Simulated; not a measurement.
# HfO2: As on a Hf site, part 2 of 3

What does As on a Hf site do to the electrons of HfO2 (Fm-3m host)? The defect is relaxed in a supercell and its densities are compared with the perfect crystal's.

DFT PBE, scalar-relativistic, plane waves, PAW.

**3. Relaxing the defect cell**

Atoms within 3.2 Å of the site are nudged at random by about 0.03 Å, and the nearest get small starting moments, so that symmetry and spin can break.

The input, input.yaml:

```yaml
crystal:
  lattice:
    - [-5.115, 5.115, 0.0]
    - [0.0, 5.115, 5.115]
    - [2.5575, 7.6725, -5.115]
  atoms:
    - { symbol: As, position: [-0.0042822475, -0.001715036, 0.0006349035], spin: 0.5 }
    - { symbol: Hf, position: [0.666667, 0.333333, 0.333333] }
    - { symbol: Hf, position: [0.333333, 0.666667, 0.666667] }
    - { symbol: Hf, position: [0.5, 0.5, 0.0] }
    - { symbol: Hf, position: [0.166667, 0.833333, 0.333333] }
    - { symbol: Hf, position: [0.833333, 0.166667, 0.666667] }
    - { symbol: Hf, position: [0.0, 0.5, 0.0] }
    - { symbol: Hf, position: [0.666667, 0.833333, 0.333333] }
    - { symbol: Hf, position: [0.333333, 0.166667, 0.666667] }
    - { symbol: Hf, position: [0.5, 0.0, 0.0] }
    - { symbol: Hf, position: [0.166667, 0.333333, 0.333333] }
    - { symbol: Hf, position: [0.833333, 0.666667, 0.666667] }
    - { symbol: O, position: [0.7974285481, 0.3371456223, 0.0808915704], spin: 0.5 }
    - { symbol: O, position: [0.458333, 0.666667, 0.416667] }
    - { symbol: O, position: [0.1308758065, 0.0012389068, 0.7479737986], spin: 0.5 }
    - { symbol: O, position: [0.2952078271, 0.8393646282, 0.0885844039], spin: 0.5 }
    - { symbol: O, position: [0.958333, 0.166667, 0.416667] }
    - { symbol: O, position: [0.625, 0.5, 0.75] }
    - { symbol: O, position: [0.7893846024, 0.8336134345, 0.0813142321], spin: 0.5 }
    - { symbol: O, position: [0.458333, 0.166667, 0.416667] }
    - { symbol: O, position: [0.125, 0.5, 0.75] }
    - { symbol: O, position: [0.291667, 0.333333, 0.083333] }
    - { symbol: O, position: [0.958333, 0.666667, 0.416667] }
    - { symbol: O, position: [0.625, 0.0, 0.75] }
    - { symbol: O, position: [0.375, 0.0, 0.25] }
    - { symbol: O, position: [0.041667, 0.333333, 0.583333] }
    - { symbol: O, position: [0.708333, 0.666667, 0.916667] }
    - { symbol: O, position: [0.875, 0.5, 0.25] }
    - { symbol: O, position: [0.541667, 0.833333, 0.583333] }
    - { symbol: O, position: [0.2012270157, 0.1634736069, 0.9192036162], spin: 0.5 }
    - { symbol: O, position: [0.375, 0.5, 0.25] }
    - { symbol: O, position: [0.041667, 0.833333, 0.583333] }
    - { symbol: O, position: [0.704078102, 0.1732247665, 0.9181471612], spin: 0.5 }
    - { symbol: O, position: [0.8781151621, -0.0031191395, 0.2516631018], spin: 0.5 }
    - { symbol: O, position: [0.541667, 0.333333, 0.583333] }
    - { symbol: O, position: [0.2171071276, 0.6606000871, 0.9133619853], spin: 0.5 }
magnetization:
  spin_polarized: true
basis:
  ecutwfc: 420
  fft_grid_basis: typed
kpoints:
  mp_grid: { grid: [2, 2, 2] }
hamiltonian:
  xc: pbe
  pseudopotentials: { kind: paw }
scf:
  occupations: { method: gaussian, width: 0.05 }
output:
  forces: true
  stress: false
  eigenvalues: false
  bader: false
  write_density: false
  volumetric_format: npy
  populations: true
relax:
  adjacent_minimum: "off"
  max_steps: 30
  f_tol: 0.05
```

Command:

```sh
$ dft run input.yaml --threads 4 --pin off --max-ram 10240MiB --backend cpu --events-out ev --progress --plain --runs-dir out
```

Output:

```text
settings of this run that can trade accuracy for cost: output.eigenvalues: false. Do not mix this run's numbers with those of runs without the same settings; the input reference describes each key
Warning: RAYON_NUM_THREADS=4 ignored (pool sized by the plan → 4); use --threads N
Engine: dft, aarch64-unknown-linux-gnu
Pseudopotentials: kind: paw
Pseudopotential: As, paw, valence charge 15, recommended cutoff 420 eV (normal), As.paw
Pseudopotential: Hf, paw, valence charge 26, recommended cutoff 420 eV (normal), Hf.paw
Pseudopotential: O, paw, valence charge 6, recommended cutoff 420 eV (normal), O.paw
Functional definition: PBE
  parameter kappa = 0.804
  parameter beta = 0.06672455060314922
  exchange = pbe_x(kappa = kappa, mu = beta*pi^2/3)
  correlation = pbe_c(beta = beta)
Crystal: 36 atoms, lattice volume = 401.475 Å³
Basis set: ecut = 420 eV, 7857 PW (Γ), exchange–correlation on 100×100×128 points (8 copies of the dense FFT grid, shifted against one another)
Bands: 270, of which v1, the nominal top of the filled ones, is band 223 counted from 1 (222 counted from 0)
Symmetry: 1 space group operations
Space group: P1 (ITA 1), of the structure as read, at distance tolerance 7.4e-5 Å
Magnetic group: BNS 1.1 (UNI 1), of the structure as read, at distance tolerance 7.4e-5 Å
k-points: 8
Non-local potential: As, projectors of the file, l = 0: 2, l = 1: 2, l = 2: 3, l = 3: 1
Non-local potential: Hf, projectors of the file, l = 0: 3, l = 1: 2, l = 2: 2, l = 3: 3
Non-local potential: O, projectors of the file, l = 0: 2, l = 1: 2, l = 2: 1
PAW form: soft (Blöchl's): semilocal exchange-correlation on the pseudo side does not see the compensation charge
PAW one-centre angular grid: As, 590 points (default); XC on 64 Gauss nodes
PAW one-centre angular grid: Hf, 590 points (default); XC on 64 Gauss nodes
PAW one-centre angular grid: O, 110 points (default); XC on 64 Gauss nodes
Initial density: superposition of atomic densities (chi_scale 0.1, normalization cell, long waves kept (reshape's long-wave potential 0.49 eV rms))
Starting moments: Σ|m| = 4.5 μB on 9 of 36 sites
Initial wavefunctions: pseudopotential atomic-orbital guess
Functional: x = pbe(κ = 0.804, μ = 0.2195149727645171), c = pbe(β = 0.06672455060314922)
SCF iter   1: F=—  HF=-191470.311204 eV  |F-HF|=—  |Δ(HF+E_count)|=         —  Δρ=6.23e-2 (↑6.23e-2 ↓4.77e-2)  dr2=9.06e1  dr2_m=8.41e-1  M=0.501 μB ∫|m|=1.752 μB  β_m=0.30  ethr=3.10e-3  ⟨swp⟩=5.2  Hψ=13155  notcnv=0  defer=126
Mixer restart at iter 1: flushing history
preconditioner: auto → Kerker (q_TF=auto, 2.776 Å⁻¹)  [metal: Δε(μ)=0.009 eV  Ē_g=18.954 eV  σ=0.050 eV  W_gap=0.10  n_scr=148 (ndim 8)  ℏωp=38.1 eV  f_vac=0.004  D(μ)=5.99/eV (n_scr^D=26)]
spin=Collinear: Kerker preconditioning applied to the charge; magnetization (m = ρ↑ − ρ↓) channel mixes plain (no charge-response kernel on spin).
SCF iter   2: F=—  HF=-191460.172757 eV  |F-HF|=—  |Δ(HF+E_count)|=    1.01e1  Δρ=3.87e-2 (↑3.87e-2 ↓3.19e-2)  dr2=4.53e1  dr2_m=5.48e-1  M=0.500 μB ∫|m|=1.253 μB  β_m=0.51  ethr=3.10e-3  ⟨swp⟩=3.0  Hψ=8436  notcnv=0  defer=630
SCF iter   3: F=—  HF=-191461.716504 eV  |F-HF|=—  |Δ(HF+E_count)|=    1.54e0  Δρ=1.62e-2 (↑1.40e-2 ↓1.62e-2)  dr2=9.99e0  dr2_m=6.44e-2  M=0.500 μB ∫|m|=0.709 μB  β_m=0.60  ethr=3.10e-3  ⟨swp⟩=2.6  Hψ=6649  notcnv=0  defer=636
SCF iter   4: F=—  HF=-191462.240657 eV  |F-HF|=—  |Δ(HF+E_count)|=   5.24e-1  Δρ=7.13e-3 (↑7.13e-3 ↓6.85e-3)  dr2=2.15e0  dr2_m=1.58e-3  M=0.461 μB ∫|m|=0.533 μB  β_m=0.61  ethr=2.24e-3  ⟨swp⟩=2.8  Hψ=8332  notcnv=0  defer=664
SCF iter   5: F=—  HF=-191461.928814 eV  |F-HF|=—  |Δ(HF+E_count)|=   3.12e-1  Δρ=4.74e-3 (↑4.13e-3 ↓4.74e-3)  dr2=7.87e-1  dr2_m=2.82e-3  M=0.455 μB ∫|m|=0.491 μB  β_m=0.80  ethr=4.84e-4  ⟨swp⟩=2.9  Hψ=6930  notcnv=0  defer=665
SCF iter   6: F=—  HF=-191462.228390 eV  |F-HF|=—  |Δ(HF+E_count)|=   3.00e-1  Δρ=1.98e-3 (↑1.71e-3 ↓1.98e-3)  dr2=2.31e-1  dr2_m=8.90e-4  M=0.493 μB ∫|m|=0.521 μB  β_m=0.90  ethr=1.77e-4  ⟨swp⟩=3.1  Hψ=8246  notcnv=0  defer=658
SCF iter   7: F=—  HF=-191462.226465 eV  |F-HF|=—  |Δ(HF+E_count)|=         —  Δρ=1.40e-3 (↑1.20e-3 ↓1.40e-3)  dr2=1.04e-1  dr2_m=5.34e-4  M=0.571 μB ∫|m|=0.608 μB  β_m=0.90  ethr=5.19e-5  ⟨swp⟩=2.1  Hψ=7910  notcnv=0  defer=658
Mixer restart at iter 7: flushing history
SCF iter   8: F=—  HF=-191462.219054 eV  |F-HF|=—  |Δ(HF+E_count)|=   7.41e-3  Δρ=9.60e-4 (↑9.60e-4 ↓8.80e-4)  dr2=6.54e-2  dr2_m=1.10e-4  M=0.589 μB ∫|m|=0.631 μB  β_m=0.77  ethr=2.34e-5  ⟨swp⟩=2.1  Hψ=7955  notcnv=0  defer=655
SCF iter   9: F=—  HF=-191462.212518 eV  |F-HF|=—  |Δ(HF+E_count)|=   6.54e-3  Δρ=5.63e-4 (↑5.63e-4 ↓5.34e-4)  dr2=4.44e-2  dr2_m=1.12e-4  M=0.605 μB ∫|m|=0.648 μB  β_m=0.87  ethr=1.47e-5  ⟨swp⟩=2.4  Hψ=7491  notcnv=0  defer=646
SCF iter  10: F=—  HF=-191462.210044 eV  |F-HF|=—  |Δ(HF+E_count)|=   2.47e-3  Δρ=6.94e-4 (↑6.36e-4 ↓6.94e-4)  dr2=2.16e-2  dr2_m=5.38e-5  M=0.639 μB ∫|m|=0.686 μB  β_m=0.65  ethr=9.99e-6  ⟨swp⟩=2.4  Hψ=8103  notcnv=0  defer=647
SCF iter  11: F=—  HF=-191462.204351 eV  |F-HF|=—  |Δ(HF+E_count)|=   5.69e-3  Δρ=2.15e-4 (↑2.13e-4 ↓2.15e-4)  dr2=3.13e-3  dr2_m=8.67e-6  M=0.674 μB ∫|m|=0.725 μB  β_m=0.78  ethr=4.85e-6  ⟨swp⟩=2.0  Hψ=7839  notcnv=0  defer=646
SCF iter  12: F=—  HF=-191462.204039 eV  |F-HF|=—  |Δ(HF+E_count)|=   3.12e-4  Δρ=8.45e-5 (↑8.05e-5 ↓8.45e-5)  dr2=3.07e-4  dr2_m=2.89e-6  M=0.691 μB ∫|m|=0.743 μB  β_m=0.78  ethr=7.04e-7  ⟨swp⟩=2.0  Hψ=5321  notcnv=0  defer=646
SCF iter  13: F=—  HF=-191462.204042 eV  |F-HF|=—  |Δ(HF+E_count)|=   3.56e-6  Δρ=4.73e-5 (↑4.73e-5 ↓4.32e-5)  dr2=5.76e-5  dr2_m=2.64e-7  M=0.693 μB ∫|m|=0.746 μB  β_m=0.89  ethr=6.89e-8  ⟨swp⟩=2.0  Hψ=7771  notcnv=0  defer=647
SCF iter  14: F=-191462.204049 eV  HF=-191462.204064 eV  |F-HF|=1.50e-5  |Δ(HF+E_count)|=   2.14e-5  Δρ=2.89e-5 (↑2.89e-5 ↓2.89e-5)  dr2=2.43e-5  dr2_m=1.09e-7  M=0.692 μB ∫|m|=0.746 μB  ethr=1.30e-8  ⟨swp⟩=1.9  Hψ=13484  notcnv=0
SCF 1 converged in 14 iterations: F = -191462.204049 eV  dr2 = 2.43e-5
relax step   1: F+E_penalty+E_count = -191462.20404864 eV  Δ(F+E_penalty+E_count) = +0.000e0 eV  max|allowed force component| = 7.999e-1 eV/Å  Δτ_max = 0.0000 Å  (14 SCF iters, dr2 threshold 6.25e-5 eV, accepted)
[... from here on, the SCF cycles and remarks between the steps are left out ...]
relax step   2: F+E_penalty+E_count = -191462.28787428 eV  Δ(F+E_penalty+E_count) = -8.383e-2 eV  max|allowed force component| = 4.464e-1 eV/Å  Δτ_max = 0.0804 Å  (8 SCF iters, dr2 threshold 4.00e-5 eV, accepted)
relax step   3: F+E_penalty+E_count = -191462.38003524 eV  Δ(F+E_penalty+E_count) = -9.216e-2 eV  max|allowed force component| = 3.595e-1 eV/Å  Δτ_max = 0.0397 Å  (9 SCF iters, dr2 threshold 1.25e-5 eV, accepted)
relax step   4: F+E_penalty+E_count = -191462.64836302 eV  Δ(F+E_penalty+E_count) = -2.683e-1 eV  max|allowed force component| = 1.025e0 eV/Å  Δτ_max = 0.1952 Å  (7 SCF iters, dr2 threshold 4.02e-5 eV, accepted)
relax step   5: F+E_penalty+E_count = -191462.86296270 eV  Δ(F+E_penalty+E_count) = -2.146e-1 eV  max|allowed force component| = 9.124e-1 eV/Å  Δτ_max = 0.0350 Å  (5 SCF iters, dr2 threshold 1.00e-4 eV, accepted)
relax step   6: F+E_penalty+E_count = -191464.02193807 eV  Δ(F+E_penalty+E_count) = -1.159e0 eV  max|allowed force component| = 5.267e-1 eV/Å  Δτ_max = 0.2000 Å  (7 SCF iters, dr2 threshold 1.00e-4 eV, accepted)
relax step   7: F+E_penalty+E_count = -191464.28909062 eV  Δ(F+E_penalty+E_count) = -2.672e-1 eV  max|allowed force component| = 2.061e-1 eV/Å  Δτ_max = 0.1397 Å  (6 SCF iters, dr2 threshold 9.24e-5 eV, accepted)
relax step   8: F+E_penalty+E_count = -191464.29229231 eV  Δ(F+E_penalty+E_count) = -3.202e-3 eV  max|allowed force component| = 3.086e-1 eV/Å  Δτ_max = 0.0619 Å  (7 SCF iters, dr2 threshold 6.50e-6 eV, accepted)
relax step   9: F+E_penalty+E_count = -191464.31003125 eV  Δ(F+E_penalty+E_count) = -1.774e-2 eV  max|allowed force component| = 4.051e-2 eV/Å  Δτ_max = 0.0244 Å  (5 SCF iters, dr2 threshold 1.46e-5 eV, accepted)
relax step  10: F+E_penalty+E_count = -191464.31003578 eV  Δ(F+E_penalty+E_count) = -4.534e-6 eV  max|allowed force component| = 4.038e-2 eV/Å  Δτ_max = 0.0000 Å  (5 SCF iters, accepted)
SCF converged after 5 iterations
Magnetization: 1.0000 μB (223.0000 up, 222.0000 down)
Absolute magnetization: 1.0778 μB (∫|ρ↑−ρ↓|, with the PAW one-centre terms)
Spin contamination: 0.0017 ħ² per cell (⟨S²⟩ above its minimum at these occupations)
Per-site moments (μB) at R_I (Å): [(0.13357400962723837, 0.7873253913466979), (0.0036569563853629077, 0.8617762871146971), (0.0034847931300965567, 0.8707556888885298), (0.00010880952105456525, 0.8458739011571267), (0.0004768102301684403, 0.8498939491265436), (0.0009397470311804488, 0.855503484264895), (0.0001089722214544735, 0.8460172781970151), (0.0004766059644974011, 0.849932021206614), (0.0009439929652630389, 0.8552427513094328), (0.0030307119892521465, 0.8762013612321934), (0.0002471916855914301, 0.8388306287457397), (0.00019737610352217703, 0.8375277924828928), (0.002852081278104683, 0.8458739011571267), (0.003307557964117514, 0.8577706521372891), (-0.0012445941102262406, 0.8552427513094328), (0.0028319999392124053, 0.8498939491265436), (0.007258979125411194, 0.8597316105322386), (0.010319334343899296, 0.8591196522241695), (0.002876318180832288, 0.849932021206614), (0.007279218087699976, 0.8598535288208256), (0.010391814326359943, 0.859037640892672), (0.01665019652406149, 0.8702639540058388), (0.005496778352790956, 0.858311887195283), (0.011525452790859321, 0.8600853122688645), (0.0008522160653212365, 0.8388306287457397), (0.002157229897762915, 0.8482469720485968), (4.5491590457303035e-5, 0.8375277924828928), (0.0008407460644248088, 0.839543628733645), (0.0015057819783034772, 0.8391047340201323), (0.14304801092507313, 0.7883486910585251), (0.0008399012205516707, 0.8397087759774946), (0.0015093235870350214, 0.8391618974400583), (0.14230978169262185, 0.7873253913466979), (0.1551537362687472, 0.8120206167693527), (0.0006853490107135361, 0.8617762871146971), (0.1394461038309959, 0.8027760437098734)]
Free energy (F): -191464.310036 eV
Harris-Foulkes:  -191464.310036 eV  (|F-HF|=8.00e-9)
Internal energy: -191464.310036 eV  (E = F + TS)
E sigma→0 (E₀):  -191464.310036 eV
Entropy (-TS):   -0.000000 eV (-0.000 meV/atom)
Fermi energy:    16.465977 eV
--- Per-component energies (eV) ---
  E_band       = 49.256725
  E_kinetic    = 8941.426521
  E_local      = -67366.442279  (includes V_loc(G=0)·N_el)
  E_nonlocal   = -13189.799175
  E_hartree    = 30938.052525
  E_xc         = -5151.393806
  E_vxc        = -5269.432043  (∫ρ·V_xc dr)
  E_paw        = -81825.533664  (= ΣΔE_a)
  E_vpaw       = 15057.337934  (= ΣTr[D̂ρ^β])
  E_aug_tail   = 0.059447  (compensation charges beyond the density's cutoff)
  E_ewald      = -63810.679604
  E_smearing   = -0.000000  (= −TS)
  E_closure    = -0.000000  (closes the sum)
  Σ components = -191464.310036   (vs F -191464.310036, Δ=0.00e0)
--- Forces (eV/Å), atoms counted from 1 ---
  atom   1  As    -0.04037911    -0.02305755    -0.01299185
  atom   2  Hf     0.00466140     0.00770451    -0.01581354
  atom   3  Hf     0.00316522     0.00343477     0.00167694
  atom   4  Hf     0.00149293    -0.00873557     0.01711039
  atom   5  Hf     0.00061461     0.01415490     0.01493708
  atom   6  Hf    -0.00311256     0.01429348    -0.00379332
  atom   7  Hf    -0.00733268     0.00142997     0.01250765
  atom   8  Hf     0.01280568    -0.00140205     0.01332380
  atom   9  Hf     0.01271662    -0.00340330     0.00129404
  atom  10  Hf     0.00021558    -0.00222471    -0.00211569
  atom  11  Hf    -0.00249499    -0.00309010    -0.00618249
  atom  12  Hf     0.00665823     0.00650811    -0.00181353
  atom  13  O      0.00991787     0.00707983     0.00042516
  atom  14  O     -0.00082188    -0.00019979    -0.00715100
  atom  15  O     -0.00301563    -0.00059028     0.01132375
  atom  16  O      0.00922253     0.01087289    -0.00655225
  atom  17  O     -0.00673286     0.00304625     0.00722740
  atom  18  O      0.00409604    -0.00199820    -0.01363033
  atom  19  O      0.01495241     0.00927715    -0.00409364
  atom  20  O      0.00574473    -0.00708033     0.00555025
  atom  21  O     -0.00426750    -0.00296912    -0.00930156
  atom  22  O      0.00401167     0.01039594     0.00047572
  atom  23  O     -0.00723454    -0.00686458    -0.00930202
  atom  24  O      0.00761908     0.00758308     0.00731633
  atom  25  O     -0.00785425    -0.00971546     0.00005041
  atom  26  O     -0.01191107    -0.00915175     0.00827592
  atom  27  O      0.00666395     0.00358908    -0.00241835
  atom  28  O     -0.00217259    -0.00324587     0.00340702
  atom  29  O     -0.00638033     0.00240699    -0.00234055
  atom  30  O     -0.00201240    -0.00153520     0.00427576
  atom  31  O     -0.00321098    -0.00044650     0.00289598
  atom  32  O      0.00119546    -0.00865025    -0.00048306
  atom  33  O      0.00888958    -0.00705667     0.00907976
  atom  34  O      0.01281092     0.01124044    -0.01789371
  atom  35  O     -0.00368508    -0.00272052     0.00159543
  atom  36  O     -0.01482374    -0.00888070    -0.00685986
  max |Σ_I F_I| component: 1.23e-5 eV/Å
--- Relaxed structure (10 steps of the walk, 10 accepted, 0 SCFs on fresh bases) ---
  F+E_penalty+E_count = -191464.31003578 eV   max|allowed force component| = 4.038e-2 eV/Å
  atoms:
    - { symbol: As, position: [-0.002244339574517945, 0.005032442458673115, -0.00022955499160126473] }
    - { symbol: Hf, position: [0.6678953101031982, 0.3338032886040938, 0.33093982856733595] }
    - { symbol: Hf, position: [0.32969732227484944, 0.6704852497219116, 0.6706796665330649] }
    - { symbol: Hf, position: [0.5020260333644224, 0.5020432471184649, 0.002799121429429674] }
    - { symbol: Hf, position: [0.16957515079851226, 0.8333087051267827, 0.3327782214020594] }
    - { symbol: Hf, position: [0.8307816070325389, 0.1671164168576661, 0.666365027377314] }
    - { symbol: Hf, position: [-0.006166776017499778, 0.5020548518697981, 0.002742721184548713] }
    - { symbol: Hf, position: [0.6648664740915875, 0.8333969219177593, 0.3328087382169909] }
    - { symbol: Hf, position: [0.33630627613865127, 0.1670083284177677, 0.6664819092862613] }
    - { symbol: Hf, position: [0.5011724647639423, -0.007160790974156773, 0.00548483848831389] }
    - { symbol: Hf, position: [0.16189723707749076, 0.3376224152088639, 0.33910631716178347] }
    - { symbol: Hf, position: [0.8340013448616201, 0.6685327545386356, 0.6640039936995773] }
    - { symbol: O, position: [0.7674234825567797, 0.38378561401860173, 0.08202270222869502] }
    - { symbol: O, position: [0.45300555774365414, 0.6943265160024619, 0.40020119803697607] }
    - { symbol: O, position: [0.13692097063643496, 0.021106321549412832, 0.7056505400427207] }
    - { symbol: O, position: [0.3335951723927061, 0.7973229585752578, 0.10301794491810215] }
    - { symbol: O, position: [0.9541328920676778, 0.13458582092182478, 0.43179021606604945] }
    - { symbol: O, position: [0.6162229687892968, 0.46715799816957426, 0.7695756011170394] }
    - { symbol: O, position: [0.7668937368850709, 0.797320119170112, 0.10302317433447822] }
    - { symbol: O, position: [0.48025215732610227, 0.1346782727193255, 0.4318667848813225] }
    - { symbol: O, position: [0.1479665233129996, 0.4670490587193573, 0.7695612451092158] }
    - { symbol: O, position: [0.30234412898710855, 0.3489853420242524, 0.04695203115095864] }
    - { symbol: O, position: [0.9491638989594002, 0.7037332130758178, 0.3985880797820035] }
    - { symbol: O, position: [0.6057654812644602, 0.04091268455269642, 0.7481975837760193] }
    - { symbol: O, position: [0.35763669652290553, 0.043104241210944666, 0.24259400088108776] }
    - { symbol: O, position: [0.030931032344448106, 0.36787829779174064, 0.570847856555358] }
    - { symbol: O, position: [0.7095051720583527, 0.689214791208915, 0.8927127796403657] }
    - { symbol: O, position: [0.8927803097762351, 0.4673629140757869, 0.2648395514499786] }
    - { symbol: O, position: [0.5568596182492315, 0.799172295735936, 0.5984393280328846] }
    - { symbol: O, position: [0.19695341160008498, 0.12836077904519416, 0.9314201140315601] }
    - { symbol: O, position: [0.37563918227670334, 0.46732768539866576, 0.2647762598514097] }
    - { symbol: O, position: [0.04609039150421509, 0.7991640814373953, 0.5985128884984434] }
    - { symbol: O, position: [0.7440093038757589, 0.12831701898583714, 0.9313932366180568] }
    - { symbol: O, position: [0.8780213071505425, 0.022982992780657546, 0.22160387665879117] }
    - { symbol: O, position: [0.5336803530521476, 0.3681326130738176, 0.5654981549904816] }
    - { symbol: O, position: [0.18354008975288666, 0.7186014156901537, 0.9147287959929234] }
--- Löwdin populations: 36 sites ---
  site symbol       q [e]    m [muB]
     0     As     13.5347     0.2601
     1     Hf     24.5398     0.0102
     2     Hf     24.5415     0.0089
     3     Hf     24.5598    -0.0004
     4     Hf     24.5544     0.0012
     5     Hf     24.5527     0.0023
     6     Hf     24.5598    -0.0004
     7     Hf     24.5543     0.0012
     8     Hf     24.5529     0.0023
     9     Hf     24.5379     0.0077
    10     Hf     24.5736     0.0017
    11     Hf     24.5793     0.0016
    12      O      6.6635     0.0022
    13      O      6.6696     0.0043
    14      O      6.6776    -0.0016
    15      O      6.6558     0.0027
    16      O      6.6769     0.0079
    17      O      6.6786     0.0109
    18      O      6.6560     0.0027
    19      O      6.6770     0.0079
    20      O      6.6783     0.0110
    21      O      6.6892     0.0177
    22      O      6.6798     0.0060
    23      O      6.6732     0.0120
    24      O      6.6716     0.0011
    25      O      6.6672     0.0023
    26      O      6.6724     0.0002
    27      O      6.6732     0.0010
    28      O      6.6729     0.0017
    29      O      6.6821     0.1503
    30      O      6.6732     0.0010
    31      O      6.6729     0.0017
    32      O      6.6822     0.1495
    33      O      6.6751     0.1615
    34      O      6.6875     0.0008
    35      O      6.6785     0.1447
  spilling = 0.002641 (of n_electrons = 445.000000)
settings of this run that can trade accuracy for cost: output.eigenvalues: false. Do not mix this run's numbers with those of runs without the same settings; the input reference describes each key
```

Run time: 5.6 min. Hardware: 4 threads of Arm Neoverse V2, shared host; peak memory 2.9 GiB.

```
step  energy from step 1 (eV)  largest force component (eV/Å)
   1                    0.000                           0.800
   2                   -0.084                           0.446
   3                   -0.176                           0.360
   4                   -0.444                           1.025
   5                   -0.659                           0.912
   6                   -1.818                           0.527
   7                   -2.085                           0.206
   8                   -2.088                           0.309
   9                   -2.106                           0.041
  10                   -2.106                           0.040
```

(Part 2 of 3 ends here.)
